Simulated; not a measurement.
# Rb: energies, forces and stress near the listed structure

A set of self-consistent runs on Rb under swapped elements, other functionals, to map its energy surface near the listed cell.

Program: an electronic-structure code. Level of theory: DFT PBEsol, scalar-relativistic, plane waves, PAW. These are calculated values, not measurements.

1 further run of the same task is left out (set aside as unsound or not needed).

## Step 1: The structure to begin with

The structure is cubic, space group Im-3m (No. 229). Conventional cell: a = 5.612 Å, b = 5.612 Å, c = 5.612 Å, α = 90.00°, β = 90.00°, γ = 90.00°.

Coordinates:

```
Rb
1.0
    -2.80600    2.80600    2.80600
     2.80600   -2.80600    2.80600
     2.80600    2.80600   -2.80600
Rb
1
Direct
  0.00000 0.00000 0.00000
```

The structure comes from the Crystallography Open Database.

## Step 2: One element swapped: Rb → K, first probe

The change: K takes all sites of Rb, and lengths are scaled by 0.954 as a first guess of the size; strain xx, yy, zz, yz, xz, xy = +0.1, +0.1, +0.1, +0.0, +0.0, +0.0 %.

input.yaml reads:

```yaml
crystal:
  lattice:
    - [-2.6774289014, 2.6774289014, 2.6774289014]
    - [2.6774289014, -2.6774289014, 2.6774289014]
    - [2.6774289014, 2.6774289014, -2.6774289014]
  atoms:
    - { symbol: K, position: [0.0, 0.0, 0.0] }
basis:
  ecutwfc: 420
kpoints:
  mp_grid: { grid: [6, 6, 6] }
hamiltonian:
  xc: pbesol
scf:
  occupations: { method: gaussian, width: 0.1 }
output:
  forces: true
  stress: true
  eigenvalues: true
```

Command:

```console
dft run input.yaml --threads 1 --pin off --max-ram 1331MiB --backend cpu --events-out ev --progress --plain --runs-dir out
```

What it wrote, shortened:

```text
[...]
SCF converged after 6 iterations
Free energy (F): -1516.009312 eV
[...]
E sigma→0 (E₀):  -1516.003119 eV
Entropy (-TS):   -0.012387 eV (-12.387 meV/atom)
Fermi energy:    1.563896 eV
[...]
--- Forces (eV/Å), atoms counted from 1 ---
  atom   1  K     -0.00000000     0.00000000    -0.00000000
[...]
--- Stress (GPa, compression-positive) ---
       -0.227876       0.000000       0.000000
        0.000000      -0.227876       0.000000
       -0.000000       0.000000      -0.227876
  P = ⅓ Tr σ = -0.2279 GPa (-2.279 kbar)
--- Band table (eV; the first three rows and the last of 16) ---
  k-point 0: bands = ["-30.4764", "-13.9916", "-13.9916", "-13.9916", "-0.5522", "5.7893", "5.7893", "5.7893", "6.6713"]
[...]
```

It took 1.9 s on 1 thread of an x86-64 CPU, shared host; peak memory 0.3 GiB.

## Step 3: Substitution of an element: Rb → K

Edit input.yaml of step 2 so:

```diff
@@ -10,3 +10,3 @@
 kpoints:
-  mp_grid: { grid: [6, 6, 6] }
+  mp_grid: { grid: [12, 12, 12] }
 hamiltonian:
@@ -19 +19,5 @@
   eigenvalues: true
+  write_density: true
+  write_potential: true
+  elf: true
+  volumetric_format: npy
```

Command:

```console
dft run input.yaml --threads 1 --pin off --max-ram 1331MiB --backend cpu --events-out ev --progress --plain --runs-dir out
```

What it wrote, shortened:

```text
Warning: RAYON_NUM_THREADS=1 ignored (pool sized by the plan → 1); use --threads N
[...]
Pseudopotentials: kind: paw
Pseudopotential: K, paw, valence charge 9, recommended cutoff 420 eV (normal), K.paw
Functional definition: PBEsol
[...]
Crystal: 1 atoms, lattice volume = 76.774 Å³
Basis set: ecut = 420 eV, 1505 PW (Γ), exchange–correlation on 64×64×64 points (8 copies of the dense FFT grid, shifted against one another)
Bands: 9, of which v1, the nominal top of the filled ones, is band 5 counted from 1 (4 counted from 0)
Symmetry: 48 space group operations
Space group: Im-3m (ITA 229), of the structure as read, at distance tolerance 4.3e-5 Å
k-points: 72 of 1728
[...]
SCF iter   1: F=—  HF=-1516.024517 eV  |F-HF|=—  |Δ(HF+E_count)|=         —  Δρ=1.16e-3  dr2=5.18e-4  ethr=1.77e-3  ⟨swp⟩=5.2  Hψ=4708  notcnv=0
[...]
SCF iter   6: F=-1516.024195 eV  HF=-1516.024195 eV  |F-HF|=3.11e-10  |Δ(HF+E_count)|=   9.81e-9  Δρ=6.20e-7  dr2=3.68e-10  ethr=6.58e-11  ⟨swp⟩=5.4  Hψ=3274  notcnv=0
[...]
SCF converged after 6 iterations
Free energy (F): -1516.024195 eV
[...]
E sigma→0 (E₀):  -1516.021709 eV
Entropy (-TS):   -0.004973 eV (-4.973 meV/atom)
Fermi energy:    1.531682 eV
[...]
--- Forces (eV/Å), atoms counted from 1 ---
  atom   1  K     -0.00000000     0.00000000     0.00000000
[...]
--- Stress (GPa, compression-positive) ---
       -0.253313      -0.000000       0.000000
        0.000000      -0.253313      -0.000000
        0.000000      -0.000000      -0.253313
  P = ⅓ Tr σ = -0.2533 GPa (-2.533 kbar)
--- Band table (eV; the first three rows and the last of 72) ---
  k-point 0: bands = ["-30.4776", "-13.9927", "-13.9927", "-13.9927", "-0.5523", "5.7891", "5.7891", "5.7891", "6.6704"]
[...]
```

Run time: 6.9 s. Hardware: 1 thread of an x86-64 CPU, shared host; peak memory 0.35 GiB.

The maps below are laid out on this run's own conventional cell (a, b, c = 5.355, 5.355, 5.355 Å).

Density in a lattice plane of the grid's cell (edges 5.35 and 5.35 Å, at 0.000 of the third edge), which holds K.

Ten even steps from ' ' (0.01 e/Å³) to '@' (4.17 e/Å³):
```
@@@@##--..                              ..--##@@
****==::                                  ::==**
::::..                                      ..::
                                                
                                                
                                                
                                                
                                                
                                                
                                                
                                                
                                                
                                                
                                                
                                                
                                                
::::..                                      ..::
****==::                                  ::==**
@@@@##--..                              ..--##@@
@@@@%%==..                              ..==%%@@
```
Columns run along the first of these edges and rows up along the second, over one cell in 24 and 20 even steps from the bottom left corner. Atoms in the plane (fractional): K at (0.00, 0.00).

ELF in the same plane.

Ten even steps from ' ' (0.03) to '@' (0.87):
```
%%%%@@@@%%++..    ..::==++==::..    ..++%%@@@@%%
@@@@@@@@##--      ..--==++==--..      --##@@@@@@
@@@@%%##==..      ::==++++++==::      ..==##%%@@
****==--..      ..--==++++++==--..      ..--==**
....          ..::==++++++++++==::..          ..
            ..::==++++++++++++++==::..          
        ..::--==++++++++++++++++++==--::..      
..::::::--==++++++++++++++++++++++++++==--::::::
========++++++++++++++++++++++++++++++++++======
++++++++++++++++++++++++++++++++++++++++++++++++
========++++++++++++++++++++++++++++++++++======
..::::::--==++++++++++++++++++++++++++==--::::::
        ..::--==++++++++++++++++++==--::..      
            ..::==++++++++++++++==::..          
....          ..::==++++++++++==::..          ..
****==--..      ..--==++++++==--..      ..--==**
@@@@%%##==..      ::==++++++==::      ..==##%%@@
@@@@@@@@##--      ..--==++==--..      --##@@@@@@
%%%%@@@@%%++..    ..::==++==::..    ..++%%@@@@%%
++##@@@@@@**..      ::==++==::      ..**@@@@@@##
```
Columns run along the first of these edges and rows up along the second, over one cell in 24 and 20 even steps from the bottom left corner. Atoms in the plane (fractional): K at (0.00, 0.00).

Both are smooth fields of the valence electrons: close to the nuclei they are not physical.

## Step 4: Functional and cell changed: LDA

Against the listed cell: strain xx, yy, zz, yz, xz, xy = -2.4, -2.4, -2.4, +0.0, +0.0, +0.0 %.

input.yaml reads:

```yaml
crystal:
  lattice:
    - [-2.73997482, 2.73997482, 2.73997482]
    - [2.73997482, -2.73997482, 2.73997482]
    - [2.73997482, 2.73997482, -2.73997482]
  atoms:
    - { symbol: Rb, position: [0.0, 0.0, 0.0] }
basis:
  ecutwfc: 420
kpoints:
  mp_grid: { grid: [10, 10, 10] }
hamiltonian:
  xc: lda
scf:
  occupations: { method: gaussian, width: 0.1 }
output:
  forces: true
  stress: true
  eigenvalues: true
```

Command:

```console
dft run input.yaml --threads 1 --pin off --max-ram 1331MiB --backend cpu --events-out ev --progress --plain --runs-dir out
```

What it wrote, shortened:

```text
Warning: RAYON_NUM_THREADS=1 ignored (pool sized by the plan → 1); use --threads N
[...]
[... 1 set-up line as earlier in the session ...]
Pseudopotential: Rb, paw, valence charge 9, recommended cutoff 420 eV (normal), Rb.paw
Functional definition: SPW92
[...]
Crystal: 1 atoms, lattice volume = 82.281 Å³
Basis set: ecut = 420 eV, 1553 PW (Γ)
Bands: 9, of which v1, the nominal top of the filled ones, is band 5 counted from 1 (4 counted from 0)
[... 2 set-up lines as earlier in the session ...]
k-points: 47 of 1000
[...]
SCF iter   1: F=—  HF=-3170.752524 eV  |F-HF|=—  |Δ(HF+E_count)|=         —  Δρ=2.74e-3  dr2=2.42e-3  ethr=1.77e-3  ⟨swp⟩=6.7  Hψ=3472  notcnv=0
[...]
SCF iter   6: F=-3170.752499 eV  HF=-3170.752499 eV  |F-HF|=3.55e-8  |Δ(HF+E_count)|=   8.21e-8  Δρ=5.65e-6  dr2=6.56e-8  ethr=1.11e-9  ⟨swp⟩=5.0  Hψ=2357  notcnv=0
[...]
SCF converged after 6 iterations
Free energy (F): -3170.752499 eV
[...]
E sigma→0 (E₀):  -3170.749235 eV
Entropy (-TS):   -0.006528 eV (-6.528 meV/atom)
Fermi energy:    2.158787 eV
[...]
--- Forces (eV/Å), atoms counted from 1 ---
  atom   1  Rb     0.00000000     0.00000000     0.00000000
[...]
--- Stress (GPa, compression-positive) ---
       -0.177218      -0.000000      -0.000000
       -0.000000      -0.177218       0.000000
       -0.000000      -0.000000      -0.177218
  P = ⅓ Tr σ = -0.1772 GPa (-1.772 kbar)
--- Band table (eV; the first three rows and the last of 47) ---
  k-point 0: bands = ["-26.6637", "-10.6850", "-10.6850", "-10.6850", "0.0309", "5.8317", "5.8317", "5.8317", "6.8810"]
[...]
```

It took 4 s on 1 thread of an x86-64 CPU, shared host; peak memory 0.32 GiB.

## Step 5: Changing settings: ecutrho_ratio 12

Edit input.yaml of step 4 so:

```diff
@@ -9,2 +9,3 @@
   ecutwfc: 420
+  ecutrho_ratio: 12
 kpoints:
@@ -17,3 +18,3 @@
   forces: true
+  eigenvalues: true
   stress: true
-  eigenvalues: true
```

Command:

```console
dft run input.yaml --threads 1 --pin off --max-ram 1331MiB --backend cpu --events-out ev --progress --plain --runs-dir out
```

What it wrote, shortened:

```text
Warning: RAYON_NUM_THREADS=1 ignored (pool sized by the plan → 1); use --threads N
[...]
[... 3 set-up lines as earlier in the session ...]
[...]
Crystal: 1 atoms, lattice volume = 82.281 Å³
Basis set: ecut = 420 eV, 1553 PW (Γ)
Bands: 9, of which v1, the nominal top of the filled ones, is band 5 counted from 1 (4 counted from 0)
[... 2 set-up lines as earlier in the session ...]
k-points: 47 of 1000
[...]
SCF iter   1: F=—  HF=-3170.752561 eV  |F-HF|=—  |Δ(HF+E_count)|=         —  Δρ=2.74e-3  dr2=2.43e-3  ethr=1.77e-3  ⟨swp⟩=6.8  Hψ=3489  notcnv=0
[...]
SCF iter   6: F=-3170.752499 eV  HF=-3170.752499 eV  |F-HF|=3.28e-8  |Δ(HF+E_count)|=   7.10e-8  Δρ=5.40e-6  dr2=6.16e-8  ethr=1.11e-9  ⟨swp⟩=5.2  Hψ=2389  notcnv=0
[...]
SCF converged after 6 iterations
Free energy (F): -3170.752499 eV
[...]
E sigma→0 (E₀):  -3170.749235 eV
Entropy (-TS):   -0.006528 eV (-6.528 meV/atom)
Fermi energy:    2.158788 eV
[...]
--- Forces (eV/Å), atoms counted from 1 ---
  atom   1  Rb     0.00000000     0.00000000    -0.00000000
[...]
--- Stress (GPa, compression-positive) ---
       -0.177219      -0.000000      -0.000000
       -0.000000      -0.177219       0.000000
        0.000000       0.000000      -0.177219
  P = ⅓ Tr σ = -0.1772 GPa (-1.772 kbar)
--- Band table (eV; the first three rows and the last of 47) ---
  k-point 0: bands = ["-26.6637", "-10.6850", "-10.6850", "-10.6850", "0.0309", "5.8317", "5.8317", "5.8317", "6.8810"]
[...]
```

Run time: 5.4 s. Hardware: 1 thread of an x86-64 CPU, shared host; peak memory 0.4 GiB.

| run | ending | energy change | pressure (GPa) | gap (eV) | force (eV/Å) | cycles | time |
| --- | --- | --- | --- | --- | --- | --- | --- |
| step 4 | converged | 0 | -0.2 | 0.00 | 0.00 | 6 | 4 s |
| variant | converged | 0.0 meV/atom | -0.2 | 0.00 | 0.00 | 6 | 5.4 s |

The changed keys (ecutrho_ratio) make no visible difference here (energy 0.0 meV/atom).

[end of part 1 of 2]
